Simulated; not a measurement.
# Al2Cl2F2H2O2: single points with varied inputs, part 2 of 2

Gaussian basis; the settings change from run to run. The steps go on from the part before.

### 9 wB97/x2c-TZVPPall

Set apart from the defaults: multiplicity 3, atoms shaken by 0.08 Å.

The input, in.yaml:

```yaml
crystal:
  periodic: [false, false, false]
  atoms:
    - {symbol: F, position_ang: [-0.654644, -2.254190, 1.219329]}
    - {symbol: Al, position_ang: [-0.902331, -0.601462, 0.868596]}
    - {symbol: Cl, position_ang: [-2.433221, 0.193477, 1.654646]}
    - {symbol: O, position_ang: [-0.749466, -0.284239, -0.932943]}
    - {symbol: Al, position_ang: [1.037560, 0.801733, -0.792172]}
    - {symbol: F, position_ang: [0.677774, 2.253349, -1.137712]}
    - {symbol: Cl, position_ang: [2.491001, -0.302825, -1.707138]}
    - {symbol: O, position_ang: [0.736051, 0.155869, 0.843841]}
    - {symbol: H, position_ang: [-1.556454, 0.032830, -1.403577]}
    - {symbol: H, position_ang: [1.419479, -0.032535, 1.536635]}
basis:
  gaussian: {orbitals: x2c-TZVPPall}
magnetization: {spin_polarized: true, initial_magnetization: 2}
hamiltonian: {xc: {name: wB97}}
```

Launch:

```sh
> dft run in.yaml --threads 4 --pin off --events-out ev --progress --plain --max-ram 11315MiB
```

The program printed:

```text
Functional definition: wB97
  name "wB97"
  cite "Chai & Head-Gordon, J. Chem. Phys. 128, 084106 (2008) doi:10.1063/1.2834918"
  cite "Becke, J. Chem. Phys. 107, 8554 (1997) doi:10.1063/1.475007"
  parameter omega = 0.4/bohr
  parameter cx1 = 1.13116
  parameter cx2 = -2.74915
  parameter cx3 = 12.0900
  parameter cx4 = -5.71642
  parameter css1 = -2.55352
  parameter css2 = 11.8926
  parameter css3 = -26.9452
  parameter css4 = 17.0927
  parameter cos1 = 3.99051
  parameter cos2 = -17.0066
  parameter cos3 = 1.07292
  parameter cos4 = 8.88211
  # The coefficients of nought are those of the uniform gas.
  exchange = spin_sum(e_x_unif_sr(omega)*poly(b97_u_x, 1, cx1, cx2, cx3, cx4)) + exact_x_lr(omega)
  correlation = spin_sum(e_c_pw_same_spin*poly(b97_u_same, 1, css1, css2, css3, css4))
      + integral(e_c_pw_opposite_spin*poly(b97_u_opposite, 1, cos1, cos2, cos3, cos4))
1860 factors; their error is unknown
514 factors; integrals over basis functions are off by at most 1.9e-5 eV
mean field evaluation 1: about -47904.6240 eV, gradient 6.1e1 eV
mean field evaluation 2: about -47890.0659 eV, gradient 8.8e1 eV
mean field evaluation 4: about -47917.0724 eV, gradient 5.0e0 eV
mean field evaluation 8: about -47917.6033 eV, gradient 5.1e-1 eV
mean field evaluation 16: about -47917.6099 eV, gradient 6.4e-2 eV
mean field evaluation 32: about -47917.6341 eV, gradient 5.4e-6 eV
mean field -47917.63407828 eV, -1760.9405726378 hartree, gradient 5.4e-6 eV, S^2 2.005020; 6 other end points of the search recorded, 0 dependent functions left out
reference -47917.63407112 eV, -1760.9405723746 hartree; 49, 47 occupied and 271, 273 virtual orbitals, 1860 factors
Total energy: -47917.63407112 eV, -1760.9405723746 hartree
Relativity: scalar
```

It took 84 s on 4 threads of Arm Neoverse V1, shared host; peak memory 2.3 GiB.

⟨S²⟩ 2.005.

### 10 RPA/aug-cc-pVDZ

This run has multiplicity 3, coordinates scaled by 0.96, density fitting with def2-universal-jkfit, the search for lower states set to light.

The input, in.yaml:

```yaml
crystal:
  periodic: [false, false, false]
  atoms:
    - {symbol: F, position_ang: [-0.539610, -2.201816, 1.085258]}
    - {symbol: Al, position_ang: [-0.804042, -0.670904, 0.815151]}
    - {symbol: Cl, position_ang: [-2.355660, 0.200442, 1.731752]}
    - {symbol: O, position_ang: [-0.712397, -0.209519, -0.872871]}
    - {symbol: Al, position_ang: [0.803940, 0.670979, -0.815087]}
    - {symbol: F, position_ang: [0.538956, 2.201843, -1.084911]}
    - {symbol: Cl, position_ang: [2.356037, -0.199473, -1.731722]}
    - {symbol: O, position_ang: [0.712510, 0.209219, 0.872831]}
    - {symbol: H, position_ang: [-1.427050, -0.012963, -1.417055]}
    - {symbol: H, position_ang: [1.427306, 0.012193, 1.416663]}
basis:
  gaussian: {orbitals: aug-cc-pVDZ, fitting: {mean_field: def2-universal-jkfit}}
magnetization: {spin_polarized: true, initial_magnetization: 2}
hamiltonian: {xc: {name: HF}}
correlation: {method: rpa}
scf: {lower_state_search: light}
```

Same command.

The program printed:

```text
Functional definition: HF
  name "HF"
  cite "Fock, Z. Phys. 61, 126 (1930) doi:10.1007/BF01340294"
  parent pbe
  exchange = exact_x
  correlation = 0
856 factors; integrals over basis functions are off by at most 2.1e-1 eV
mean field evaluation 1: about -47688.3954 eV, gradient 4.6e1 eV
mean field evaluation 2: about -47693.6157 eV, gradient 3.0e1 eV
mean field evaluation 4: about -47696.7568 eV, gradient 1.1e0 eV
mean field evaluation 8: about -47696.7997 eV, gradient 1.1e-1 eV
mean field evaluation 16: about -47698.2162 eV, gradient 4.1e-2 eV
mean field evaluation 32: about -47698.2285 eV, gradient 1.1e-1 eV
mean field evaluation 64: about -47696.5826 eV, gradient 3.8e0 eV
mean field evaluation 96: about -47695.6484 eV, gradient 4.1e0 eV
mean field evaluation 128: about -47697.4449 eV, gradient 2.6e0 eV
mean field evaluation 160: about -47697.4402 eV, gradient 4.4e0 eV
mean field evaluation 192: about -47698.2023 eV, gradient 1.7e0 eV
mean field evaluation 224: about -47698.2040 eV, gradient 7.4e-1 eV
mean field -47698.24324086 eV, -1752.8781080712 hartree, gradient 1.3e-6 eV, S^2 2.007837; 24 other end points of the search recorded, 0 dependent functions left out
24 core orbitals not correlated: weight in the atoms' cores, before any rotation towards them, 1.000 or more for the frozen orbitals, at most 0.000 for the correlated occupied ones
reference -47698.24324086 eV, -1752.8781080712 hartree; 25, 23 occupied and 169, 171 virtual orbitals, 856 factors
Total energy: -47734.22637159 eV, -1754.2004637350 hartree
```

Run time: 2.4 min. Hardware: 4 threads of Arm Neoverse V1, shared host; peak memory 1 GiB.

⟨S²⟩ 2.008.

### 11 The runs in one table

```tsv
level	charge	multiplicity	geometry	functions	energy (eV)	time
LC-wPBE/6-31G*	0	1	relaxed, point charge	140	-47794.388	2.9 s
r2SCAN50/def2-mTZVP	1	2	shaken	180	-47795.721	1.9 min
PBEsol/pcseg-2	0	1	scaled	284	-47699.488	3.1 s
wB97X/aug-cc-pVDZ	0	1	relaxed	218	-47812.243	27 s
wB97X/STO-3G	0	1	relaxed	58	-47243.583	7.5 s
PBE/def2-mTZVPP	0	1	relaxed, point charge	204	-47791.138	11 s
rPW86-PBE/cc-pVTZ	0	1	relaxed	284	-47965.467	11 s
wB97/x2c-TZVPPall	0	3	shaken	320	-47917.634	84 s
RPA/aug-cc-pVDZ	0	3	scaled	218	-47734.226	2.4 min
```

### 12 What came out

This closing draws on all 2 parts.

| quantity | value |
| --- | --- |
| runs | 9 |
| quickest | LC-wPBE/6-31G*, 2.9 s |
| slowest | RPA/aug-cc-pVDZ, 2.4 min |
| spread of total energies, same state and geometry | 721.9 eV |
| dipole, same state and geometry | 0.00 to 0.00 D |

In words: RPA/aug-cc-pVDZ took 49 times as long as LC-wPBE/6-31G*. The jobs differ in tasks and options as well as level. Total energies at one charge and spin differ by 722 eV between levels, so only differences within one level mean anything. Some of these runs are scalar-relativistic and others not, which shifts the totals of all-electron atoms past neon by several eV an atom and more; core potentials, where a basis has them, take the core out of the total altogether. At the PBE0-D4/def2-TZVP geometry and in the same state, the sound runs without point charges leave forces up to 0.99 eV/Å (rPW86-PBE/cc-pVTZ).
